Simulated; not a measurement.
**C₂H₅BCl₂: reading failed and doubtful runs**

3 inputs were typed for C₂H₅BCl₂. Each is run as it stands; the log then has to tell whether the result can be used.

Program: an electronic-structure code, Gaussian basis. Level of theory: the settings change from run to run. These are calculated values, not measurements.

## (1) The molecule

The structure was relaxed beforehand with PBE0-D4 in a triple-zeta def2 set.

SMILES `BC(C)(Cl)Cl`, 10 atoms, charge 0, spin multiplicity 1.

Atoms are counted from 1 here; the program's logs count them from 0.

Bond lengths: B1–C2 1.558 Å, B1–H6 1.194 Å, B1–H7 1.190 Å, C2–C3 1.495 Å, C2–Cl4 1.898 Å, C2–Cl5 1.748 Å, C3–H8 1.093 Å, C3–H9 1.091 Å, C3–H10 1.090 Å. Angles: C2–B1–H6 117.2°, C2–B1–H7 119.4°, H6–B1–H7 122.7°, B1–C2–C3 123.8°, B1–C2–Cl4 74.5°, B1–C2–Cl5 118.9°, C3–C2–Cl4 109.5°, C3–C2–Cl5 111.9°, Cl4–C2–Cl5 109.9°, C2–C3–H8 107.7°, C2–C3–H9 112.0°, C2–C3–H10 110.0°, H8–C3–H9 108.3°, H8–C3–H10 108.7°, H9–C3–H10 110.0°.

## (2) Try 1

The input, in.yaml:

```yaml
crystal:
  periodic: [false, false, false]
  atoms:
    - {symbol: B, position_ang: [-0.691990, 1.355341, 0.012982]}
    - {symbol: C, position_ang: [0.290430, 0.123828, -0.323878]}
    - {symbol: C, position_ang: [0.844060, -0.621886, 0.426597]}
    - {symbol: Cl, position_ang: [-1.902293, -0.704084, -0.213054]}
    - {symbol: Cl, position_ang: [0.705723, -0.333935, -2.232689]}
    - {symbol: H, position_ang: [-0.667882, 1.459043, 1.021109]}
    - {symbol: H, position_ang: [-1.215653, 1.929951, -1.003753]}
    - {symbol: H, position_ang: [1.661820, 0.029389, 0.089756]}
    - {symbol: H, position_ang: [0.842994, -1.773337, 0.171718]}
    - {symbol: H, position_ang: [0.583438, -0.337035, 1.540486]}
basis:
  gaussian: {orbitals: cc-pVTZ-PP}
total_charge: -1
magnetization: {spin_polarized: true, initial_magnetization: 1}
hamiltonian: {xc: {name: rPW86-PBE}, dispersion: d3bjatm}
output: {forces: true}
```

Command:

```
$ dft run in.yaml --threads 4 --pin off --events-out ev --progress --plain --max-ram 10444MiB
```

What it wrote:

```text
Functional definition: rPW86-PBE
  name "rPW86-PBE"
  cite "Murray, Lee & Langreth, J. Chem. Theory Comput. 5, 2754 (2009) doi:10.1021/ct900365q"
  cite "Perdew, Burke & Ernzerhof, Phys. Rev. Lett. 77, 3865 (1996) doi:10.1103/PhysRevLett.77.3865"
  parent pbe
  exchange = rpw86_x
  correlation = pbe_c
Error: <dir> the basis set cc-pVTZ-PP has no functions for B
```

It took 0.05 s on 4 threads of Arm Neoverse V1, shared host.

Diagnosis: The program refused the input. The basis set is misnamed or doesn't suit the job. It also asks for charge -1 and multiplicity 2, another species or state than the molecule above. Its coordinates are also moved off the relaxed structure (shortest distance 1.01 Å, against 1.09 Å), and have to be restored too. Cure: name an orbital basis set that the library holds for every element here, and set charge and spin to those of the species named.

## (3) Try 2

The input, in.yaml:

```yaml
crystal:
  periodic: [false, false, false]
  atoms:
    - {symbol: B, position_ang: [-0.785973, 1.209078, -0.099978]}
    - {symbol: C, position_ang: [-0.041316, -0.137149, -0.499290]}
    - {symbol: C, position_ang: [0.906765, -0.779396, 0.551307]}
    - {symbol: Cl, position_ang: [-1.788920, -0.664659, -0.226251]}
    - {symbol: Cl, position_ang: [0.538892, -0.423770, -2.142944]}
    - {symbol: H, position_ang: [-0.860508, 1.587424, 0.988624]}
    - {symbol: H, position_ang: [-1.229514, 1.872579, -1.011188]}
    - {symbol: H, position_ang: [1.922723, -0.285325, 0.468586]}
    - {symbol: H, position_ang: [0.999506, -1.825148, 0.361248]}
    - {symbol: H, position_ang: [0.504023, -0.620074, 1.527827]}
basis:
  gaussian: {orbitals: aug-cc-pVDZ, nuclear_model: gaussian, point_charges: [{charge: 0.50, position_ang: [5.644, -0.058, 0.049]}]}
total_charge: 4
magnetization: {spin_polarized: true, initial_magnetization: 0}
hamiltonian: {xc: {name: r2SCAN50}, dispersion: d3bjatm}
```

The command is unchanged.

What it wrote:

```text
Functional definition: r2SCAN50
  name "r2SCAN50"
  cite "Bursch, Neugebauer, Ehlert & Grimme, J. Chem. Phys. 156, 134105 (2022) doi:10.1063/5.0086040"
  cite "Furness, Kaplan, Ning, Perdew & Sun, J. Phys. Chem. Lett. 11, 8208 (2020) doi:10.1021/acs.jpclett.0c02405"
  cite "Furness, Kaplan, Ning, Perdew & Sun, J. Phys. Chem. Lett. 11, 9248 (2020) doi:10.1021/acs.jpclett.0c03077"
  parent r2scan
  parameter a = 0.5
  parameter k0 = 0.174
  parameter k1 = 0.065
  parameter a1 = 4.9479
  exchange = (1 - a)*r2scan_x(k0 = k0, k1 = k1, a1 = a1) + a*exact_x
  correlation = r2scan_c
1873 factors; their error is unknown
mean field evaluation 1: about -27753.1841 eV, gradient 7.8e1 eV
mean field evaluation 2: about -27672.0534 eV, gradient 1.2e2 eV
mean field evaluation 4: about -27777.0549 eV, gradient 3.3e1 eV
mean field evaluation 8: about -27784.7879 eV, gradient 1.6e0 eV
mean field evaluation 16: about -27784.9845 eV, gradient 1.7e-1 eV
mean field evaluation 32: about -27785.3537 eV, gradient 7.2e-3 eV
mean field evaluation 64: about -27786.4635 eV, gradient 5.1e0 eV
mean field evaluation 96: about -27787.9351 eV, gradient 1.1e-2 eV
mean field evaluation 128: about -27787.8106 eV, gradient 6.3e-3 eV
mean field evaluation 160: about -27787.8287 eV, gradient 6.8e-1 eV
Error: SIGTERM received: run cancelled behind 169 evaluations of the mean field
```

It took 91 s on 4 threads of Arm Neoverse V1, shared host.

What is wrong: Time ran out. The charge is far from anything that the molecule holds. Its coordinates are also moved off the relaxed structure (shortest distance 1.07 Å, against 1.09 Å), and have to be restored too. It asks for charge +4; the species has 0. To mend it, type the charge that the molecule really has, and remove the point charge.

## (4) Try 3

The input, in.yaml:

```yaml
crystal:
  periodic: [false, false, false]
  atoms:
    - {symbol: B, position_ang: [-0.821365, 1.200021, -0.126130]}
    - {symbol: C, position_ang: [-0.005664, -0.088396, -0.446254]}
    - {symbol: C, position_ang: [0.899139, -0.764998, 0.533419]}
    - {symbol: Cl, position_ang: [-1.789721, -0.673517, -0.170036]}
    - {symbol: Cl, position_ang: [0.472192, -0.398319, -2.099154]}
    - {symbol: H, position_ang: [-0.835187, 1.569151, 1.008868]}
    - {symbol: H, position_ang: [-1.252610, 1.855089, -1.020609]}
    - {symbol: H, position_ang: [1.886860, -0.304322, 0.447232]}
    - {symbol: H, position_ang: [0.998898, -1.831473, 0.327751]}
    - {symbol: H, position_ang: [0.530459, -0.614435, 1.547913]}
basis:
  gaussian: {orbitals: pcseg-2, point_charges: [{charge: -1.00, position_ang: [5.748, -0.494, 0.191]}]}
total_charge: 1
magnetization: {spin_polarized: true, initial_magnetization: 1}
hamiltonian: {xc: {name: PBE0}, dispersion: rvv10}
output: {forces: true}
```

The command is unchanged.

What it wrote:

```text
Error: inconsistent input (hamiltonian.dispersion, hamiltonian.xc): `dispersion: rvv10` has no transferable b for PBE exchange — Sabatini et al. (2013) fitted b=6.3 to rPW86, and the PBE refits of Peng & Perdew (2017) are task-dependent (b=6.6 S22 / b=10.0 layered). Use `xc: {exchange: rpw86, correlation: pbe}` for the original rVV10 or `xc: r2scan` for the r²SCAN+rVV10 pairing
```

It took 0.05 s on 4 threads of Arm Neoverse V1, shared host.

Diagnosis: Refused before any calculation. The dispersion term doesn't go with the functional. It also asks for charge 1 and multiplicity 2, another species or state than the molecule above. To mend it, leave the dispersion key out, or pick one that has parameters for this functional, and remove the point charge, and set charge and spin to those of the species named.

## (5) How the tries ended

```tsv
try	level	ended	cause	time
1	rPW86-PBE/cc-pVTZ-PP	refused	the basis set is misnamed or doesn't suit the job	0.05 s
2	r2SCAN50/aug-cc-pVDZ	timeout	the charge is far from anything that the molecule holds	91 s
3	PBE0/pcseg-2	refused	the dispersion term doesn't go with the functional	0.05 s
```

**Reading.** 2 refused, 1 timeout. A refusal costs next to no computing time.
